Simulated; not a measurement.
**BaZnAsF (P4/nmm): band structure**

Aim: a band structure, for BaZnAsF (P4/nmm), run from a script.

All numbers are computed with an electronic-structure code, driven from Python. Level of theory: DFT PBEsol, plane waves, PAW.

## Step 1: Starting point

Symmetry: P4/nmm, No. 129, tetragonal system. The conventional cell has a = 4.299 Å, b = 4.299 Å, c = 9.622 Å, α = 90.00°, β = 90.00°, γ = 90.00°. Ba (site symmetry 4mm) is surrounded by 4 F at 2.67 Å. Zn (site symmetry -4m2) is surrounded by 4 As at 2.63 Å. As (site symmetry 4mm) has 4 Zn at 2.63 Å in its first shell of neighbours. Around F (site symmetry -4m2) lie 4 Ba at 2.67 Å.

No structure file is read: the coordinates are typed or built in the script.

## Step 2: The script

The input, baznasf_bands.py:

```python
"""Band structure of BaZnAsF."""

import sys

import dft
import numpy as np

lattice = dft.Lattice.of(
    [4.299233, 0.0, 0.0],
    [0.0, 4.299233, 0.0],
    [0.0, 0.0, 9.621694],
)
sites = [
    ("Ba", [0.0, 0.5, 0.835487]),
    ("Ba", [0.5, 0.0, 0.164513]),
    ("Zn", [0.5, 0.5, 0.5]),
    ("Zn", [0.0, 0.0, 0.5]),
    ("As", [0.0, 0.5, 0.343389]),
    ("As", [0.5, 0.0, 0.656611]),
    ("F", [0.5, 0.5, 0.0]),
    ("F", [0.0, 0.0, 0.0]),
]
xtal = dft.Crystal(lattice=lattice)
for symbol, position in sites:
    xtal = xtal.atom(symbol, position)

# high-symmetry points in fractions of the reciprocal vectors
path = [
    ("G", (0.0, 0.0, 0.0)),
    ("X", (0.0, 0.5, 0.0)),
    ("M", (0.5, 0.5, 0.0)),
    ("G", (0.0, 0.0, 0.0)),
    ("Z", (0.0, 0.0, 0.5)),
    ("R", (0.0, 0.5, 0.5)),
]
base = xtal.calculation()
base = base.functional(dft.Functional.PBESOL)
base = base.basis(18 * dft.Ha).kpoints(6, 6, 4)
base = base.occupations(dft.OccupationsMethod.FERMI_DIRAC, width=0.01)
base = base.band_structure([point for _, point in path], intervals=6).scf(extra_bands=8)
base = base.forces()
try:
    outcome = base.run(threads=1)
except dft.NonConvergedError as error:
    sys.exit(f"no convergence: {error}")
except dft.RefusalError as error:
    sys.exit(f"input refused: {error}")
report = outcome.report

n_atoms = len(report["lattice"]["sites"])
print("F =", round(report["free_energy_ev"], 4), "eV for", n_atoms, "atoms")
print("E(sigma -> 0) =", round(report["energy_sigma0_ev"], 4), "eV, TS =", round(report["entropy_ts_ev"], 5), "eV")
print("closed by", report["closed_by"], "after", report["n_iterations"], "iterations")

# forces in eV per angstrom
print("forces (eV/A)")
for site, force in zip(outcome.lattice.sites, report["forces_ev_ang"]):
    print(f"  {site.symbol:2s} {force[0]:9.4f} {force[1]:9.4f} {force[2]:9.4f}")

bands = outcome.band_structure()
fermi = bands.fermi_energy_ev
print(f"zero of the bands: {fermi:.3f} eV, the Fermi level found on the SCF mesh")
for spin, channel in enumerate(bands.channels):
    print("channel", spin, "- computed levels within 4 eV of the Fermi level")
    for i, (label, _) in enumerate(path):
        levels = channel.eigenvalues_ev[i * 6] - fermi
        print(f"  {label:3s}", " ".join(f"{e:7.3f}" for e in levels if abs(e) < 4))
```

## Step 3: Running it

Command:

```console
$ python baznasf_bands.py
```

Standard output:

```text
F = -29523.5001 eV for 8 atoms
E(sigma -> 0) = -29523.5001 eV, TS = 0.0 eV
closed by deck_thresholds after 8 iterations
forces (eV/A)
  Ba    0.0000    0.0000    0.2914
  Ba    0.0000    0.0000   -0.2914
  Zn    0.0000    0.0000    0.0000
  Zn    0.0000    0.0000   -0.0000
  As   -0.0000    0.0000    0.2452
  As   -0.0000    0.0000   -0.2452
  F     0.0000    0.0000   -0.0000
  F     0.0000    0.0000   -0.0000
zero of the bands: 8.629 eV, the Fermi level found on the SCF mesh
channel 0 - computed levels within 4 eV of the Fermi level
  G    -2.102  -2.102  -0.701  -0.100  -0.100   0.084   1.364   1.554   2.146   3.177
  X    -1.185  -1.185  -0.952  -0.952   1.602   1.602   2.634   2.634   3.591   3.591
  M    -2.477  -2.477  -2.430  -2.430   2.104   2.104   2.698   2.698
  G    -2.102  -2.102  -0.701  -0.100  -0.100   0.084   1.364   1.554   2.146   3.177
  Z    -3.820  -2.099  -2.099  -1.001  -0.111  -0.111   0.171   1.465   1.668   2.180   3.514
  R    -1.145  -1.145  -0.943  -0.943   1.670   1.670   2.630   2.630   3.532   3.532
```

Wall time 9.3 s (1 thread of AMD EPYC 9R45 (Zen 5), shared host); peak memory 0.7 GiB.

## Step 4: The run's own record

From the engine's report, whether the script printed it or not:

```csv
item,value
SCF cycles in all,8
k-points solved,30
plane waves,4403
bands,52
valence electrons,88
free energy (eV),-29523.50006
Fermi level (eV),8.629
"lowest empty less highest filled level on the mesh, by band count (eV)",0.184
```

## Step 5: Band structure

The run's results hold a band table, bands.tsv.

bands.tsv at the labelled points (eV, zero at the valence-band top; the bands nearest the gap):

```tsv
point	band 41	band 42	band 43	band 44	band 45	band 46	band 47	band 48
Γ	-2.00	-0.60	0.00	0.00	0.18	1.46	1.65	2.25
X	-1.09	-1.09	-0.85	-0.85	1.70	1.70	2.73	2.73
M	-2.38	-2.38	-2.33	-2.33	2.20	2.20	2.80	2.80
Γ	-2.00	-0.60	0.00	0.00	0.18	1.46	1.65	2.25
Z	-2.00	-0.90	-0.01	-0.01	0.27	1.56	1.77	2.28
R	-1.04	-1.04	-0.84	-0.84	1.77	1.77	2.73	2.73
```

Highest filled and lowest empty level along the path:

```
distance (1/Å)  highest filled (eV)  lowest empty (eV)
          0.00                 0.00               0.18
          0.49                -0.38               1.44
          0.97                -1.25               2.26
          1.46                -2.33               2.20
          2.15                -0.61               2.15
          2.60                 0.00               0.20
          2.82                -0.01               0.27
          3.31                -0.40               1.43
```

## Step 6: The same input on the command line

Run from a file, the same calculation prints its log.

The input, input.yaml:

```yaml
crystal:
  lattice:
    - [4.299233, 0.0, 0.0]
    - [0.0, 4.299233, 0.0]
    - [0.0, 0.0, 9.621694]
  atoms:
    - { symbol: Ba, position: [0.0, 0.5, 0.835487] }
    - { symbol: Ba, position: [0.5, 0.0, 0.164513] }
    - { symbol: Zn, position: [0.5, 0.5, 0.5] }
    - { symbol: Zn, position: [0.0, 0.0, 0.5] }
    - { symbol: As, position: [0.0, 0.5, 0.343389] }
    - { symbol: As, position: [0.5, 0.0, 0.656611] }
    - { symbol: F, position: [0.5, 0.5, 0.0] }
    - { symbol: F, position: [0.0, 0.0, 0.0] }
basis:
  ecutwfc: 489.8049524278
kpoints:
  mp_grid: { grid: [6, 6, 4] }
  band_path:
    path:
      - [0.0, 0.0, 0.0]
      - [0.0, 0.5, 0.0]
      - [0.5, 0.5, 0.0]
      - [0.0, 0.0, 0.0]
      - [0.0, 0.0, 0.5]
      - [0.0, 0.5, 0.5]
    npoints: 6
hamiltonian:
  xc: pbesol
scf:
  n_extra_bands: 8
  occupations: { method: fermi_dirac, width: 0.01 }
output:
  forces: true
```

Command:

```console
$ dft run input.yaml --threads 1 --pin off --max-ram 3072MiB --backend cpu --events-out ev --progress --plain --runs-dir out
```

Standard output, cut to the lines that bear on the results:

```text
Warning: RAYON_NUM_THREADS=1 ignored (pool sized by the plan → 1); use --threads N
scf.n_extra_bands = 8 over 44 filled bands (N_el = 88.0): the run solves 52 bands
[...]
Pseudopotentials: kind: paw
Pseudopotential: Ba, paw, valence charge 10, recommended cutoff 420 eV (normal), Ba.paw
Pseudopotential: Zn, paw, valence charge 12, recommended cutoff 420 eV (normal), Zn.paw
Pseudopotential: As, paw, valence charge 15, recommended cutoff 420 eV (normal), As.paw
Pseudopotential: F, paw, valence charge 7, recommended cutoff 420 eV (normal), F.paw
Functional definition: PBEsol
[...]
Crystal: 8 atoms, lattice volume = 177.842 Å³
Basis set: ecut = 489.8049524278 eV, 4403 PW (Γ), exchange–correlation on 64×64×144 points (8 copies of the dense FFT grid, shifted against one another)
Bands: 52, of which v1, the nominal top of the filled ones, is band 44 counted from 1 (43 counted from 0)
[...]
SCF iter   8: F=-29523.500059 eV  HF=-29523.500059 eV  |F-HF|=2.26e-8  |Δ(HF+E_count)|=   9.61e-8  Δρ=5.92e-6  dr2=8.76e-8  ethr=1.14e-10  ⟨swp⟩=9.4  Hψ=8616  notcnv=0
[...]
NSCF: frozen V_eff on 31 k-points
SCF converged after 8 iterations
Free energy (F): -29523.500059 eV
[...]
E sigma→0 (E₀):  -29523.500059 eV
Entropy (-TS):   -0.000001 eV (-0.000 meV/atom)
Fermi energy:    8.628570 eV
[...]
--- Forces (eV/Å), atoms counted from 1 ---
  atom   1  Ba     0.00000000     0.00000000     0.29138887
  atom   2  Ba     0.00000000     0.00000000    -0.29138887
  atom   3  Zn     0.00000000     0.00000000     0.00000000
  atom   4  Zn     0.00000000     0.00000000    -0.00000000
  atom   5  As     0.00000000     0.00000000     0.24515455
  atom   6  As     0.00000000     0.00000000    -0.24515455
  atom   7  F      0.00000000     0.00000000    -0.00000000
  atom   8  F      0.00000000     0.00000000    -0.00000000
[...]
--- Band table (eV; the first three rows and the last of 30) ---
[...]
```

Wall time 9.1 s (1 thread of AMD EPYC 9R45 (Zen 5), shared host); peak memory 0.67 GiB.

Script and command line differ by 0.000 meV in the energy.

## Step 7: Results

| quantity | value |
| --- | --- |
| free energy | -29523.5001 eV (-3690.4375 eV/atom) |
| largest force | 0.291 eV/Å |
| gap on the path | 0.18 eV, direct |
| valence top / conduction bottom | at Γ / at Γ |

**Reading.** The path gives a gap of 0.18 eV, direct (valence top at Γ, conduction bottom at Γ); points off the path could narrow it. Spin-orbit coupling is left out, which matters for the heavy elements here. Forces reach 0.29 eV/Å, so the atoms aren't at rest. Reading the output:
- The computed bands are complete only to about 4.0 eV above the Fermi level.
- The gap on the mesh is very small: such values hang on mesh and functional, which can close or open them.
- This cell is a computed structure, which may not be the phase found in nature.
- Levels are Kohn-Sham eigenvalues on this mesh, without spin-orbit coupling.
